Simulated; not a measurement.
# C3H8AlFO: a spread of methods and bases, part 2 of 2

Gaussian basis; the settings change from run to run.

### 9 revPBE/def2-TZVPP

This run has charge -1, multiplicity 2, atoms shaken by 0.08 Å, a grid of angular degree 47, D3(BJ) dispersion.

in.yaml reads:

```yaml
crystal:
  periodic: [false, false, false]
  atoms:
    - {symbol: C, position_ang: [-0.365507, 0.110938, -1.298524]}
    - {symbol: C, position_ang: [-0.523301, -0.226286, 0.041147]}
    - {symbol: C, position_ang: [-0.542249, -1.741397, 0.157912]}
    - {symbol: O, position_ang: [0.457710, 0.389992, 0.862141]}
    - {symbol: Al, position_ang: [1.257130, 1.748665, 1.296006]}
    - {symbol: F, position_ang: [0.835424, 3.206438, 0.518144]}
    - {symbol: H, position_ang: [-0.452965, 1.444725, -1.499289]}
    - {symbol: H, position_ang: [-1.198688, -0.105639, -1.882349]}
    - {symbol: H, position_ang: [0.679146, -0.022345, -1.651866]}
    - {symbol: H, position_ang: [-1.565228, 0.103537, 0.446756]}
    - {symbol: H, position_ang: [-1.326045, -2.069784, -0.487277]}
    - {symbol: H, position_ang: [-0.581707, -2.166201, 1.175438]}
    - {symbol: H, position_ang: [0.592691, -2.114560, -0.209742]}
    - {symbol: H, position_ang: [2.364721, 1.871014, 2.436264]}
basis:
  gaussian: {orbitals: def2-TZVPP, final_grid: {core_spheres: 20, valence_spheres: 16, degree: 47}}
total_charge: -1
magnetization: {spin_polarized: true, initial_magnetization: 1}
hamiltonian: {xc: {name: revPBE}, dispersion: d3bj}
output: {forces: true}
```

Started as:

```
> dft run in.yaml --threads 2 --pin off --events-out ev --progress --plain --max-ram 32768MiB --backend cuda --devices 0, --max-vram 18GiB
```

What it wrote, cut to the lines that bear on the results:

```text
Functional definition: revPBE
  name "revPBE"
  cite "Zhang & Yang, Phys. Rev. Lett. 80, 890 (1998) doi:10.1103/PhysRevLett.80.890"
  cite "Perdew, Burke & Ernzerhof, Phys. Rev. Lett. 77, 3865 (1996) doi:10.1103/PhysRevLett.77.3865"
[...]
1588 factors; their error is unknown
[...]
mean field -14602.57992994 eV, -536.6349144410 hartree, gradient 2.5e-5 eV, S^2 0.754605; 5 other end points of the search recorded, 0 dependent functions left out
[...]
reference -14602.57999769 eV, -536.6349169310 hartree; 29, 28 occupied and 280, 281 virtual orbitals, 1588 factors
Total energy: -14603.27309917 eV, -536.6603879405 hartree
Atom 0 at    -0.365507     0.110938    -1.298524 Å, force     1.764364     6.431030    -3.495902 eV/Å
Atom 1 at    -0.523301    -0.226286     0.041147 Å, force    -0.746867     0.351393     5.433585 eV/Å
[...]
Atom 4 at     1.257130     1.748665     1.296006 Å, force     1.593818     2.216353     0.924400 eV/Å
Atom 5 at     0.835424     3.206438     0.518144 Å, force    -0.196322     0.420177    -0.312421 eV/Å
Atom 6 at    -0.452965     1.444725    -1.499289 Å, force     0.306996    -3.155699     0.956724 eV/Å
Atom 7 at    -1.198688    -0.105639    -1.882349 Å, force    -1.216251    -1.343884    -1.706431 eV/Å
Atom 8 at     0.679146    -0.022345    -1.651866 Å, force    -0.558596    -0.572376    -0.334487 eV/Å
Atom 9 at    -1.565228     0.103537     0.446756 Å, force     0.642237    -0.082165    -0.422058 eV/Å
Atom 10 at    -1.326045    -2.069784    -0.487277 Å, force    -0.608722    -0.924563    -0.558118 eV/Å
Atom 11 at    -0.581707    -2.166201     1.175438 Å, force    -0.457045     0.368969    -0.058181 eV/Å
Atom 12 at     0.592691    -2.114560    -0.209742 Å, force    -2.750703     0.597852     0.430467 eV/Å
Atom 13 at     2.364721     1.871014     2.436264 Å, force    -0.065757    -0.160120     0.049484 eV/Å
Dipole moment:    -0.797516    -1.021650    -0.804606 e Å
```

Wall time 11 s (1 × H100 (card shared with other runs) with 2 threads of AMD EPYC 7R13, shared host); peak host memory 0.95 GiB.

Largest force 7.529 eV/Å, ⟨S²⟩ 0.755.

### 10 CAM-B3LYP/def2-mTZVPP

Options: D3(BJ) dispersion.

in.yaml reads:

```yaml
crystal:
  periodic: [false, false, false]
  atoms:
    - {symbol: C, position_ang: [-0.331760, 0.274749, -1.316952]}
    - {symbol: C, position_ang: [-0.516936, -0.250748, 0.093720]}
    - {symbol: C, position_ang: [-0.444169, -1.762496, 0.153972]}
    - {symbol: O, position_ang: [0.458413, 0.280112, 0.962570]}
    - {symbol: Al, position_ang: [1.240597, 1.716064, 1.300827]}
    - {symbol: F, position_ang: [0.844860, 3.105452, 0.502885]}
    - {symbol: H, position_ang: [-0.387646, 1.365760, -1.338292]}
    - {symbol: H, position_ang: [-1.103708, -0.118658, -1.982606]}
    - {symbol: H, position_ang: [0.642793, -0.032635, -1.708074]}
    - {symbol: H, position_ang: [-1.504782, 0.065588, 0.456759]}
    - {symbol: H, position_ang: [-1.225515, -2.213309, -0.462456]}
    - {symbol: H, position_ang: [-0.568051, -2.109768, 1.181048]}
    - {symbol: H, position_ang: [0.527051, -2.108009, -0.209986]}
    - {symbol: H, position_ang: [2.355853, 1.758695, 2.395584]}
basis:
  gaussian: {orbitals: def2-mTZVPP}
hamiltonian: {xc: {name: CAM-B3LYP}, dispersion: d3bj}
output: {forces: true}
```

Started as:

```
> dft run in.yaml --threads 2 --pin off --events-out ev --progress --plain --max-ram 32768MiB --backend cpu
```

What it wrote, cut to the lines that bear on the results:

```text
Functional definition: CAM-B3LYP
  name "CAM-B3LYP"
  cite "Yanai, Tew & Handy, Chem. Phys. Lett. 393, 51 (2004) doi:10.1016/j.cplett.2004.06.011"
  cite "Iikura, Tsuneda, Yanai & Hirao, J. Chem. Phys. 115, 3540 (2001) doi:10.1063/1.1383587"
  cite "Becke, Phys. Rev. A 38, 3098 (1988) doi:10.1103/PhysRevA.38.3098"
  cite "Lee, Yang & Parr, Phys. Rev. B 37, 785 (1988) doi:10.1103/PhysRevB.37.785"
  cite "Vosko, Wilk & Nusair, Can. J. Phys. 58, 1200 (1980) doi:10.1139/p80-159"
[...]
  # Exact exchange under (alpha + beta erf(omega r))/r, Becke's under what is left of 1/r.
[...]
1530 factors; integrals over basis functions are off by at most 1.2e-3 eV
432 factors; integrals over basis functions are off by at most 1.2e-5 eV
[...]
mean field -14606.06332769 eV, -536.7629269472 hartree, gradient 1.6e-5 eV, S^2 0.000000; 0 other end points of the search recorded, 0 dependent functions left out
[...]
Atom 4 at     1.240597     1.716064     1.300827 Å, force     0.205214    -0.071892     0.230995 eV/Å
Atom 5 at     0.844860     3.105452     0.502885 Å, force    -0.050043     0.134189    -0.093121 eV/Å
Atom 6 at    -0.387646     1.365760    -1.338292 Å, force     0.004356    -0.033894     0.003498 eV/Å
Atom 7 at    -1.103708    -0.118658    -1.982606 Å, force     0.024672     0.012147     0.022191 eV/Å
Atom 8 at     0.642793    -0.032635    -1.708074 Å, force    -0.031005     0.015962     0.013921 eV/Å
Atom 9 at    -1.504782     0.065588     0.456759 Å, force     0.077706    -0.017111    -0.014665 eV/Å
Atom 10 at    -1.225515    -2.213309    -0.462456 Å, force     0.022615     0.013100     0.018622 eV/Å
Atom 11 at    -0.568051    -2.109768     1.181048 Å, force     0.009959     0.013701    -0.035683 eV/Å
Atom 12 at     0.527051    -2.108009    -0.209986 Å, force    -0.034240     0.012632     0.019047 eV/Å
Atom 13 at     2.355853     1.758695     2.395584 Å, force    -0.100026     0.006312    -0.100910 eV/Å
Dipole moment:    -0.113634    -0.262782    -0.056934 e Å
```

Wall time 5 s (2 threads of AMD EPYC 7R13, shared host).

Largest force 0.317 eV/Å, dipole 1.40 D.

### 11 The runs in one table

```tsv
level	charge	multiplicity	geometry	functions	energy (eV)	time
wPBEh/x2c-TZVPPall	-1	2	shaken	309	-14605.881	8.5 s
r2SCAN0/def2-TZVP	0	1	shaken	240	-14594.046	10 s
r2SCAN0/6-31G	0	3	shaken	74	-14605.211	27 s
r2SCAN/STO-3G	0	1	relaxed	42	-14412.260	3.3 s
wPBEh/def2-mTZVP	0	1	relaxed	146	-14597.923	3.2 s
revPBE0/def2-SVP	0	1	relaxed	128	-14593.094	3.1 s
wPBEh/6-31++G**	0	1	relaxed	166	-14595.168	3.8 s
revPBE/def2-TZVPP	-1	2	shaken	309	-14603.273	11 s
CAM-B3LYP/def2-mTZVPP	0	1	relaxed	167	-14606.281	5 s
```

### 12 Results

The summary covers parts 1 to 2.

| quantity | value |
| --- | --- |
| runs | 9 |
| quickest | revPBE0/def2-SVP, 3.1 s |
| slowest | r2SCAN0/6-31G, 27 s |
| spread of total energies, same state and geometry | 194.0 eV |
| dipole, same state and geometry | 0.66 to 1.45 D |

What this shows: Run time spans a factor of 9, from revPBE0/def2-SVP to r2SCAN0/6-31G. The jobs differ in tasks and options as well as level. The totals spread over 194 eV; they can't be compared across methods or bases. At the PBE0-D4/def2-TZVP geometry and in the same state, runs without warnings or point charges leave forces up to 2.18 eV/Å (r2SCAN/STO-3G), against 19.9 eV/Å where the atoms were moved. At that geometry and state the dipole changes by 122 % between the lowest and highest value.
